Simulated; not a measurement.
**Rb: a strain scan**

The task, for Rb: see how energy and stress answer to the strain pattern (0, 0, 0, 0, 0, 1).

Computed with an electronic-structure code (DFT PBEsol, scalar-relativistic, plane waves, PAW, unless a step's input says otherwise).

### Step 1. The starting structure

Symmetry: I4/mmm, No. 139, tetragonal system. Conventional cell: a = 5.909 Å, b = 5.909 Å, c = 5.462 Å, α = 90.00°, β = 90.00°, γ = 90.00°.

Structure file:

```xyz
1
Lattice="-2.9545 2.9545 2.7308 2.9545 -2.9545 2.7308 2.9545 2.9545 -2.7308" Properties=species:S:1:pos:R:3 pbc="T T T"
Rb    0.0000    0.0000    0.0000
```

It goes back to an entry of the Materials Project, which need not be the stable form.

No relaxation comes first: the listed cell is the starting point.

### Step 2. The reference: the undisturbed cell on the scan's mesh

The input, input.yaml:

```yaml
crystal:
  lattice:
    - [-2.9545118615, 2.9545118615, 2.7308451955]
    - [2.9545118615, -2.9545118615, 2.7308451955]
    - [2.9545118615, 2.9545118615, -2.7308451955]
  atoms:
    - { symbol: Rb, position: [0.0, 0.0, 0.0] }
basis:
  ecutwfc: 420
kpoints:
  mp_grid: { grid: [12, 12, 12] }
hamiltonian:
  xc: pbesol
scf:
  occupations: { method: gaussian, width: 0.15 }
output:
  forces: true
  stress: true
  eigenvalues: true
```

Started as:

```bash
dft run input.yaml --threads 1 --pin off --max-ram 1228MiB --backend cpu --events-out ev --progress --plain --runs-dir out
```

What it wrote, shortened:

```text
Warning: RAYON_NUM_THREADS=1 ignored (pool sized by the plan → 1); use --threads N
[...]
Pseudopotentials: kind: paw
Pseudopotential: Rb, paw, valence charge 9, recommended cutoff 420 eV (normal), Rb.paw
Functional definition: PBEsol
[...]
Crystal: 1 atoms, lattice volume = 95.352 Å³
Basis set: ecut = 420 eV, 1857 PW (Γ), exchange–correlation on 72×72×72 points (8 copies of the dense FFT grid, shifted against one another)
Bands: 9, of which v1, the nominal top of the filled ones, is band 5 counted from 1 (4 counted from 0)
Symmetry: 16 space group operations
Space group: I4/mmm (ITA 139), of the structure as read, at distance tolerance 4.6e-5 Å
k-points: 163 of 1728
[...]
SCF iter   1: F=—  HF=-3216.988522 eV  |F-HF|=—  |Δ(HF+E_count)|=         —  Δρ=6.16e-4  dr2=1.65e-4  ethr=1.77e-3  ⟨swp⟩=7.6  Hψ=12270  notcnv=0
[...]
SCF iter   6: F=-3216.989288 eV  HF=-3216.989288 eV  |F-HF|=5.18e-9  |Δ(HF+E_count)|=   3.55e-8  Δρ=2.12e-6  dr2=7.52e-9  ethr=1.11e-9  ⟨swp⟩=6.3  Hψ=7624  notcnv=0
[...]
SCF converged after 6 iterations
Free energy (F): -3216.989288 eV
[...]
E sigma→0 (E₀):  -3216.983913 eV
Entropy (-TS):   -0.010751 eV (-10.751 meV/atom)
Fermi energy:    1.684595 eV
[...]
--- Forces (eV/Å), atoms counted from 1 ---
  atom   1  Rb     0.00000000     0.00000000     0.00000000
[...]
--- Stress (GPa, compression-positive) ---
       -0.250126       0.000000       0.000000
        0.000000      -0.250126      -0.000000
        0.000000       0.000000      -0.214806
  P = ⅓ Tr σ = -0.2384 GPa (-2.384 kbar)
--- Band table (eV; the first three rows and the last of 163) ---
  k-point 0: bands = ["-27.1952", "-11.2436", "-11.2436", "-11.2432", "-0.2233", "5.0765", "5.4815", "5.4815", "5.9625"]
[...]
```

Run time: 8.7 s. Hardware: 1 thread of an Arm CPU, shared host; peak memory 0.42 GiB.

The reference gives a free energy of -3216.9893 eV, pressure -0.24 GPa, largest force 0.000 eV/Å and gap on the mesh none (metal).

### Step 3. Next: a strain scan

The cell is strained by ε times the Voigt pattern (0, 0, 0, 0, 0, 1) (xx, yy, zz, yz, xz, xy; engineering shear), with fractional coordinates fixed (clamped ions). The stress on the pattern is the sum of the stress components weighted by it, tension positive.

### Step 4. At ε = -0.0400

Edit input.yaml of step 2 so:

```diff
@@ -2,5 +2,5 @@
   lattice:
-    - [-2.9545118615, 2.9545118615, 2.7308451955]
-    - [2.9545118615, -2.9545118615, 2.7308451955]
-    - [2.9545118615, 2.9545118615, -2.7308451955]
+    - [-3.0136020987, 3.0136020987, 2.7308451955]
+    - [3.0136020987, -3.0136020987, 2.7308451955]
+    - [2.8954216243, 2.8954216243, -2.7308451955]
   atoms:
```

Started as:

```bash
dft run input.yaml --threads 1 --pin off --max-ram 1228MiB --backend cpu --events-out ev --progress --plain --runs-dir out
```

What it wrote, shortened:

```text
Warning: RAYON_NUM_THREADS=1 ignored (pool sized by the plan → 1); use --threads N
[...]
[... 3 set-up lines as earlier in the session ...]
[...]
Crystal: 1 atoms, lattice volume = 95.314 Å³
Basis set: ecut = 420 eV, 1887 PW (Γ), exchange–correlation on 72×72×72 points (8 copies of the dense FFT grid, shifted against one another)
Bands: 9, of which v1, the nominal top of the filled ones, is band 5 counted from 1 (4 counted from 0)
Symmetry: 8 space group operations
Space group: Fmmm (ITA 69), of the structure as read, at distance tolerance 4.6e-5 Å
k-points: 280 of 1728
[...]
SCF iter   1: F=—  HF=-3216.987738 eV  |F-HF|=—  |Δ(HF+E_count)|=         —  Δρ=6.19e-4  dr2=1.67e-4  ethr=1.77e-3  ⟨swp⟩=7.7  Hψ=21169  notcnv=0
[...]
SCF iter   6: F=-3216.988454 eV  HF=-3216.988454 eV  |F-HF|=5.07e-9  |Δ(HF+E_count)|=   3.75e-8  Δρ=2.06e-6  dr2=6.56e-9  ethr=1.11e-9  ⟨swp⟩=6.4  Hψ=13070  notcnv=0
[...]
SCF converged after 6 iterations
Free energy (F): -3216.988454 eV
[...]
E sigma→0 (E₀):  -3216.983109 eV
Entropy (-TS):   -0.010688 eV (-10.688 meV/atom)
Fermi energy:    1.687335 eV
[...]
--- Forces (eV/Å), atoms counted from 1 ---
  atom   1  Rb    -0.00000000    -0.00000000    -0.00000000
[...]
--- Stress (GPa, compression-positive) ---
       -0.248288       0.075158      -0.000000
        0.075158      -0.248288       0.000000
       -0.000000       0.000000      -0.210365
  P = ⅓ Tr σ = -0.2356 GPa (-2.356 kbar)
--- Band table (eV; the first three rows and the last of 280) ---
  k-point 0: bands = ["-27.1944", "-11.2450", "-11.2420", "-11.2404", "-0.2221", "5.0506", "5.3940", "5.5732", "5.9953"]
[...]
```

It took 15 s on 1 thread of an Arm CPU, shared host; peak memory 0.51 GiB.

### Step 5. ε = 0.0300

Edit input.yaml of step 4 so:

```diff
@@ -2,5 +2,5 @@
   lattice:
-    - [-3.0136020987, 3.0136020987, 2.7308451955]
-    - [3.0136020987, -3.0136020987, 2.7308451955]
-    - [2.8954216243, 2.8954216243, -2.7308451955]
+    - [-2.9101941836, 2.9101941836, 2.7308451955]
+    - [2.9101941836, -2.9101941836, 2.7308451955]
+    - [2.9988295394, 2.9988295394, -2.7308451955]
   atoms:
```

Started as:

```bash
dft run input.yaml --threads 1 --pin off --max-ram 1228MiB --backend cpu --events-out ev --progress --plain --runs-dir out
```

What it wrote, shortened:

```text
Warning: RAYON_NUM_THREADS=1 ignored (pool sized by the plan → 1); use --threads N
[...]
[... 3 set-up lines as earlier in the session ...]
[...]
Crystal: 1 atoms, lattice volume = 95.330 Å³
Basis set: ecut = 420 eV, 1887 PW (Γ), exchange–correlation on 72×72×72 points (8 copies of the dense FFT grid, shifted against one another)
Bands: 9, of which v1, the nominal top of the filled ones, is band 5 counted from 1 (4 counted from 0)
[... 2 set-up lines as earlier in the session ...]
k-points: 280 of 1728
[...]
SCF iter   1: F=—  HF=-3216.988094 eV  |F-HF|=—  |Δ(HF+E_count)|=         —  Δρ=6.19e-4  dr2=1.67e-4  ethr=1.77e-3  ⟨swp⟩=7.7  Hψ=21147  notcnv=0
[...]
SCF iter   6: F=-3216.988819 eV  HF=-3216.988819 eV  |F-HF|=4.99e-9  |Δ(HF+E_count)|=   3.53e-8  Δρ=2.06e-6  dr2=6.69e-9  ethr=1.11e-9  ⟨swp⟩=6.3  Hψ=13022  notcnv=0
[...]
SCF converged after 6 iterations
Free energy (F): -3216.988819 eV
[...]
E sigma→0 (E₀):  -3216.983461 eV
Entropy (-TS):   -0.010716 eV (-10.716 meV/atom)
Fermi energy:    1.686135 eV
[...]
--- Forces (eV/Å), atoms counted from 1 ---
  atom   1  Rb     0.00000000     0.00000000     0.00000000
[...]
--- Stress (GPa, compression-positive) ---
       -0.249089      -0.056334      -0.000000
       -0.056334      -0.249089       0.000000
       -0.000000       0.000000      -0.212328
  P = ⅓ Tr σ = -0.2368 GPa (-2.368 kbar)
--- Band table (eV; the first three rows and the last of 280) ---
  k-point 0: bands = ["-27.1947", "-11.2448", "-11.2425", "-11.2414", "-0.2226", "5.0617", "5.4155", "5.5499", "5.9812"]
[...]
```

It took 15 s on 1 thread of an Arm CPU, shared host; peak memory 0.51 GiB.

### Step 6. ε = -0.0200

Edit input.yaml of step 5 so:

```diff
@@ -2,5 +2,5 @@
   lattice:
-    - [-2.9101941836, 2.9101941836, 2.7308451955]
-    - [2.9101941836, -2.9101941836, 2.7308451955]
-    - [2.9988295394, 2.9988295394, -2.7308451955]
+    - [-2.9840569801, 2.9840569801, 2.7308451955]
+    - [2.9840569801, -2.9840569801, 2.7308451955]
+    - [2.9249667429, 2.9249667429, -2.7308451955]
   atoms:
```

Started as:

```bash
dft run input.yaml --threads 1 --pin off --max-ram 1228MiB --backend cpu --events-out ev --progress --plain --runs-dir out
```

What it wrote, shortened:

```text
[...]
SCF converged after 6 iterations
Free energy (F): -3216.989080 eV
[...]
E sigma→0 (E₀):  -3216.983712 eV
Entropy (-TS):   -0.010735 eV (-10.735 meV/atom)
Fermi energy:    1.685278 eV
[...]
--- Forces (eV/Å), atoms counted from 1 ---
  atom   1  Rb    -0.00000000    -0.00000000     0.00000000
[...]
--- Stress (GPa, compression-positive) ---
       -0.249663       0.037540       0.000000
        0.037540      -0.249663       0.000000
        0.000000       0.000000      -0.213710
  P = ⅓ Tr σ = -0.2377 GPa (-2.377 kbar)
--- Band table (eV; the first three rows and the last of 280) ---
  k-point 0: bands = ["-27.1950", "-11.2445", "-11.2429", "-11.2423", "-0.2230", "5.0698", "5.4372", "5.5268", "5.9709"]
[...]
```

It took 14 s on 1 thread of an Arm CPU, shared host; peak memory 0.51 GiB.

### Step 7. ε = 0.0100

Edit input.yaml of step 6 so:

```diff
@@ -2,5 +2,5 @@
   lattice:
-    - [-2.9840569801, 2.9840569801, 2.7308451955]
-    - [2.9840569801, -2.9840569801, 2.7308451955]
-    - [2.9249667429, 2.9249667429, -2.7308451955]
+    - [-2.9397393022, 2.9397393022, 2.7308451955]
+    - [2.9397393022, -2.9397393022, 2.7308451955]
+    - [2.9692844208, 2.9692844208, -2.7308451955]
   atoms:
```

Started as:

```bash
dft run input.yaml --threads 1 --pin off --max-ram 1228MiB --backend cpu --events-out ev --progress --plain --runs-dir out
```

What it wrote, shortened:

```text
Warning: RAYON_NUM_THREADS=1 ignored (pool sized by the plan → 1); use --threads N
[...]
[... 3 set-up lines as earlier in the session ...]
[...]
Crystal: 1 atoms, lattice volume = 95.349 Å³
Basis set: ecut = 420 eV, 1867 PW (Γ), exchange–correlation on 72×72×72 points (8 copies of the dense FFT grid, shifted against one another)
Bands: 9, of which v1, the nominal top of the filled ones, is band 5 counted from 1 (4 counted from 0)
[... 2 set-up lines as earlier in the session ...]
k-points: 280 of 1728
[...]
SCF iter   1: F=—  HF=-3216.988504 eV  |F-HF|=—  |Δ(HF+E_count)|=         —  Δρ=6.17e-4  dr2=1.66e-4  ethr=1.77e-3  ⟨swp⟩=7.8  Hψ=21157  notcnv=0
[...]
SCF iter   6: F=-3216.989236 eV  HF=-3216.989236 eV  |F-HF|=4.86e-9  |Δ(HF+E_count)|=   3.37e-8  Δρ=2.07e-6  dr2=6.94e-9  ethr=1.11e-9  ⟨swp⟩=6.1  Hψ=12981  notcnv=0
[...]
SCF converged after 6 iterations
Free energy (F): -3216.989236 eV
[...]
E sigma→0 (E₀):  -3216.983863 eV
Entropy (-TS):   -0.010747 eV (-10.747 meV/atom)
Fermi energy:    1.684766 eV
[...]
--- Forces (eV/Å), atoms counted from 1 ---
  atom   1  Rb     0.00000000     0.00000000     0.00000000
[...]
--- Stress (GPa, compression-positive) ---
       -0.250010      -0.018765      -0.000000
       -0.018765      -0.250010       0.000000
       -0.000000       0.000000      -0.214532
  P = ⅓ Tr σ = -0.2382 GPa (-2.382 kbar)
--- Band table (eV; the first three rows and the last of 280) ---
  k-point 0: bands = ["-27.1951", "-11.2441", "-11.2431", "-11.2430", "-0.2232", "5.0748", "5.4592", "5.5040", "5.9646"]
[...]
```

Run time: 14 s. Hardware: 1 thread of an Arm CPU, shared host; peak memory 0.51 GiB.

### Step 8. The scan collected

All points in order; energies are free energies above the reference cell:

```
      ε  ΔE (meV/atom)  stress on the pattern (GPa)  pressure (GPa)
-0.0400            0.8                        -0.08            -0.2
-0.0200            0.2                        -0.04            -0.2
 0.0000            0.0                         0.00            -0.2
 0.0100            0.1                         0.02            -0.2
 0.0300            0.5                         0.06            -0.2
```

### Step 9. Results

```
                                                              quantity  value
slope of the stress at ε = 0, from the points at -0.0200, 0 and 0.0100  2 GPa
```

The slope of the stress at zero strain, 2 GPa, estimates C66 with clamped ions in this Cartesian frame. No sampled point lies below the undisturbed cell.
